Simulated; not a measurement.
# BGeH (singlet): one geometry, many settings at distance B2–H3 = 1.075 Å

What do other methods and options give for BGeH (singlet) at this geometry, and how long do they take?

Method: the settings change from run to run; program: unnamed code, Gaussian basis.

16 further runs of the same task are left out: 12 that didn't finish, 4 set aside as unsound or not needed.

### 1 The system

The geometry derives from a PBE0/def2-TZVP stationary point (not a proven minimum). One bond is set to the value named and the two fragments are kept rigid. No spin-orbit coupling is included. The filled d shell of Ge may be among the frozen orbitals whatever the setting's name suggests; the logs give the count.

3 atoms, charge 0, spin multiplicity 1.

Atoms are counted from 1 here; the program's logs count them from 0.

Bond lengths: Ge1–B2 1.963 Å, B2–H3 1.075 Å. Angles: Ge1–B2–H3 180.0°.

### 2 CCSD(T)/6-31G

File in.yaml:

```yaml
crystal:
  periodic: [false, false, false]
  atoms:
    - {symbol: Ge, position_ang: [0.000000, 0.000000, 1.666873]}
    - {symbol: B, position_ang: [0.000000, 0.000000, -0.295937]}
    - {symbol: H, position_ang: [0.000000, 0.000000, -1.370937]}
basis:
  gaussian: {orbitals: 6-31G}
magnetization: {spin_polarized: true, initial_magnetization: 0}
hamiltonian: {xc: {name: PBE}}
correlation: {method: ccsd_t, electrons: valence}
```

Command:

```
> dft run in.yaml --threads 1 --pin off --events-out ev --progress --plain --max-ram 2393MiB
```

What it wrote, cut to the lines that bear on the results:

```text
Functional definition: PBE
  name "PBE"
  cite "Perdew, Burke & Ernzerhof, Phys. Rev. Lett. 77, 3865 (1996) doi:10.1103/PhysRevLett.77.3865"
  parent pbe
[...]
408 factors; integrals over basis functions are off by at most 3.7e-4 eV
[...]
mean field -57187.65281161 eV, -2101.6074776434 hartree, gradient 1.2e-6 eV, S^2 1.000019; 11 other end points of the search recorded, 0 dependent functions left out
10 core orbitals not correlated: weight in the atoms' cores, before any rotation towards them, 1.000 or more for the frozen orbitals, at most 0.000 for the correlated occupied ones
reference -57148.26002586 eV, -2100.1598194686 hartree; 9, 9 occupied and 21, 21 virtual orbitals, 408 factors
second order -6.67364929 eV of doubles, -0.26692346 eV of singles
cycle   1  -6.69434297 eV  change    2.3e-1 eV  update   6.8e-2
[...]
cycle  13  -7.02262542 eV  change   -6.2e-6 eV  update   5.5e-6
perturbative correction -0.20525269 eV, -0.0075428973 hartree
WARN: the results are in doubt because among natural orbitals full CI differs from the method by +0.412 eV
Total energy: -57155.48790397 eV, -2100.4254390898 hartree
In doubt: among natural orbitals full CI differs from the method by +0.412 eV
```

It took 4.6 s on 1 thread of Intel Xeon 6975P-C, shared host.

From the report: ⟨S²⟩ of the determinant 1.000 (pure singlet: 0.00); correlation -7.2279 eV; T1 0.013; largest double amplitude 0.25. The determinant is far from a pure spin state, so its energy mixes those of several spin states (harmless only where they are near-degenerate, as at dissociation). The orbitals are Kohn-Sham ones, so correlation energy and T1 don't compare with those on Hartree-Fock orbitals. The program marks this result as in doubt; its last lines say why.

### 3 NEVPT4(SD)(6,6)/6-31G

Edit in.yaml of step 2 so:

```diff
@@ -8,4 +8,3 @@
   gaussian: {orbitals: 6-31G}
-magnetization: {spin_polarized: true, initial_magnetization: 0}
-hamiltonian: {xc: {name: PBE}}
-correlation: {method: ccsd_t, electrons: valence}
+correlation: {method: fic_nevpt4_sd, electrons: outside_noble_gas, active_space: {window: {electrons: 6, orbitals: 6}}}
+accuracy: high
```

Launched as before.

What it wrote, cut to the lines that bear on the results:

```text
Functional definition: HF
  name "HF"
  cite "Fock, Z. Phys. 61, 126 (1930) doi:10.1007/BF01340294"
  parent pbe
[...]
672 factors; integrals over basis functions are off by at most 3.6e-9 eV
[...]
mean field -57147.95915272 eV, -2100.1487625846 hartree, gradient 1.4e-8 eV, S^2 0.000000; 2 other end points of the search recorded, 0 dependent functions left out; unrestricted orbitals would lower it
reference -57147.95915272 eV, -2100.1487625846 hartree; 19, 19 occupied and 21, 21 virtual orbitals, 672 factors
state -57149.63140018 eV, -2100.2102165453 hartree
state -57149.63140018 eV, -2100.2102165453 hartree; corrected -57151.05480995 eV, -2100.2625258892 hartree
state -57149.30907757 eV, -2100.1983714078 hartree
state -57149.30907757 eV, -2100.1983714078 hartree; corrected -57151.15231341 eV, -2100.2661090753 hartree
state -57149.30907757 eV, -2100.1983714078 hartree; corrected -57151.15231341 eV, -2100.2661090753 hartree
the orbitals are reached from a further start. From the first start the search ends at -57149.63120366 eV, -2100.2102093231 hartree
WARN: the results are in doubt because another end's mean lies 0.322 eV lower, and its corrected mean 0.098 eV higher
Total energy: -57151.15231341 eV, -2100.2661090753 hartree
In doubt: another end's mean lies 0.322 eV lower, and its corrected mean 0.098 eV higher
```

It took 2.7 s on 1 thread of Intel Xeon 6975P-C, shared host.

From the report: 96 determinants; active occupations 1.99, 1.97, 0.95, 0.95, 0.07, 0.07. Mind the lines of doubt at the end of the log.

### 4 MP2 on RHF/cc-pVDZ

File in.yaml:

```yaml
crystal:
  periodic: [false, false, false]
  atoms:
    - {symbol: Ge, position_ang: [0.000000, 0.000000, 1.666873]}
    - {symbol: B, position_ang: [0.000000, 0.000000, -0.295937]}
    - {symbol: H, position_ang: [0.000000, 0.000000, -1.370937]}
basis:
  gaussian: {orbitals: cc-pVDZ, point_charges: [{charge: -1.00, position_ang: [3.885, -0.076, 0.999]}]}
magnetization: {spin_polarized: false}
correlation: {method: mp2, electrons: outside_noble_gas}
accuracy: high
scf: {lower_state_search: off}
output: {forces: true}
```

The command is unchanged.

What it wrote, cut to the lines that bear on the results:

```text
Functional definition: HF
  name "HF"
  cite "Fock, Z. Phys. 61, 126 (1930) doi:10.1007/BF01340294"
  parent pbe
[...]
869 factors; integrals over basis functions are off by at most 4.4e-9 eV
[...]
mean field -57157.03342103 eV, -2100.4822357940 hartree, gradient 2.8e-8 eV, S^2 0.000000; 0 other end points of the search recorded, 0 dependent functions left out; unrestricted orbitals would lower it
15 core orbitals not correlated: weight in the atoms' cores, before any rotation towards them, 1.000 or more for the frozen orbitals, at most 0.000 for the correlated occupied ones
reference -57157.03342103 eV, -2100.4822357940 hartree; 4, 4 occupied and 27, 27 virtual orbitals, 869 factors
second order -3.70032657 eV of doubles, -0.00000000 eV of singles
[...]
Total energy: -57160.73374760 eV, -2100.6182202875 hartree
Atom 0 at     0.000000     0.000000     1.666873 Å, force     0.188675    -0.003691     0.310712 eV/Å
Atom 1 at     0.000000     0.000000    -0.295937 Å, force     0.225982    -0.004421     4.021687 eV/Å
Atom 2 at     0.000000     0.000000    -1.370937 Å, force    -0.079828     0.001562    -4.338207 eV/Å
Dipole moment:     0.235078    -0.004599    -0.121201 e Å
Checks for a lower state left out: starts, cluster_reference, orbital_swaps, neighbouring_geometries, increment
```

Wall time 1.3 s (1 thread of Intel Xeon 6975P-C, shared host).

### 5 CASSCF(10,6)/cc-pVDZ

File in.yaml:

```yaml
crystal:
  periodic: [false, false, false]
  atoms:
    - {symbol: Ge, position_ang: [0.000000, 0.000000, 1.666873]}
    - {symbol: B, position_ang: [0.000000, 0.000000, -0.295937]}
    - {symbol: H, position_ang: [0.000000, 0.000000, -1.370937]}
basis:
  gaussian: {orbitals: cc-pVDZ}
correlation: {active_space: {window: {electrons: 10, orbitals: 6}}}
accuracy: high
output: {forces: true}
```

Same command.

What it wrote, cut to the lines that bear on the results:

```text
Functional definition: HF
  name "HF"
  cite "Fock, Z. Phys. 61, 126 (1930) doi:10.1007/BF01340294"
  parent pbe
[...]
869 factors; integrals over basis functions are off by at most 4.4e-9 eV
[...]
mean field -57156.59211777 eV, -2100.4660181985 hartree, gradient 3.7e-8 eV, S^2 0.000000; 2 other end points of the search recorded, 0 dependent functions left out
reference -57156.59211777 eV, -2100.4660181985 hartree; 19, 19 occupied and 27, 27 virtual orbitals, 869 factors
state -57157.25677246 eV, -2100.4904438076 hartree
[...]
Total energy: -57157.25677246 eV, -2100.4904438076 hartree
Atom 0 at     0.000000     0.000000     1.666873 Å, force     0.000000    -0.000000     0.408763 eV/Å
Atom 1 at     0.000000     0.000000    -0.295937 Å, force    -0.000000     0.000000     3.634854 eV/Å
Atom 2 at     0.000000     0.000000    -1.370937 Å, force    -0.000000     0.000000    -4.043617 eV/Å
Dipole moment:    -0.000000    -0.000000    -0.180388 e Å
```

Wall time 7.5 s (1 thread of Intel Xeon 6975P-C, shared host).

From the report: 36 determinants; active occupations 2.00, 2.00, 2.00, 1.99, 1.89, 0.12.

### 6 CCSD(T) on RHF/def2-mTZVP

Edit in.yaml of step 5 so:

```diff
@@ -7,5 +7,5 @@
 basis:
-  gaussian: {orbitals: cc-pVDZ}
-correlation: {active_space: {window: {electrons: 10, orbitals: 6}}}
-accuracy: high
+  gaussian: {orbitals: def2-mTZVP}
+magnetization: {spin_polarized: false}
+correlation: {method: ccsd_t, electrons: all}
 output: {forces: true}
```

The command is unchanged.

What it wrote, cut to the lines that bear on the results:

```text
Functional definition: HF
  name "HF"
  cite "Fock, Z. Phys. 61, 126 (1930) doi:10.1007/BF01340294"
  parent pbe
[...]
548 factors; integrals over basis functions are off by at most 9.3e-4 eV
[...]
mean field -57157.47694181 eV, -2100.4985348821 hartree, gradient 3.6e-6 eV, S^2 0.000000; 2 other end points of the search recorded, 0 dependent functions left out; unrestricted orbitals would lower it
[...]
reference -57157.47694181 eV, -2100.4985348821 hartree; 19, 19 occupied and 39, 39 virtual orbitals, 548 factors
second order -11.18146372 eV of doubles, -0.00000000 eV of singles
cycle   1  -10.69263349 eV  change    4.9e-1 eV  update   9.8e-2
[...]
cycle  14  -11.30397899 eV  change    3.0e-6 eV  update   2.3e-6
perturbative correction -0.38598749 eV, -0.0141847787 hartree
[...]
Total energy: -57169.16690829 eV, -2100.9281332264 hartree
Atom 0 at     0.000000     0.000000     1.666873 Å, force     0.000000    -0.000000     0.234571 eV/Å
Atom 1 at     0.000000     0.000000    -0.295937 Å, force    -0.000000     0.000000     3.361688 eV/Å
Atom 2 at     0.000000     0.000000    -1.370937 Å, force    -0.000000    -0.000000    -3.596259 eV/Å
Dipole moment:     0.000000     0.000000    -0.140063 e Å
```

Wall time 11 s (1 thread of Intel Xeon 6975P-C, shared host); peak memory 0.27 GiB.

From the report: correlation -11.6900 eV; T1 0.010; largest double amplitude 0.16.

### 7 All runs side by side

 † marks a result that the program doubts.

```tsv
level	correlated	functions	energy (eV)	time
CCSD(T)/6-31G (on PBE orbitals) †	valence	40	-57155.4879	4.6 s
NEVPT4(SD)(6,6)/6-31G †	outside noble gas	40	-57151.1523	2.7 s
MP2 on RHF/cc-pVDZ (beside a point charge)	outside noble gas	46	-57160.7337	1.3 s
CASSCF(10,6)/cc-pVDZ		46	-57157.2568	7.5 s
CCSD(T) on RHF/def2-mTZVP	all	58	-57169.1669	11 s
```

### 8 Outcome

```
quantity                                              value
    runs                                                  5
quickest  MP2 on RHF/cc-pVDZ (beside a point charge), 1.3 s
 slowest                    CCSD(T) on RHF/def2-mTZVP, 11 s
```

In words: Total energies in different bases, with other cores or another treatment of relativity can't be set against each other. CCSD(T) on RHF/def2-mTZVP took 9 times as long as MP2 on RHF/cc-pVDZ (beside a point charge); the jobs differ in more than the method.
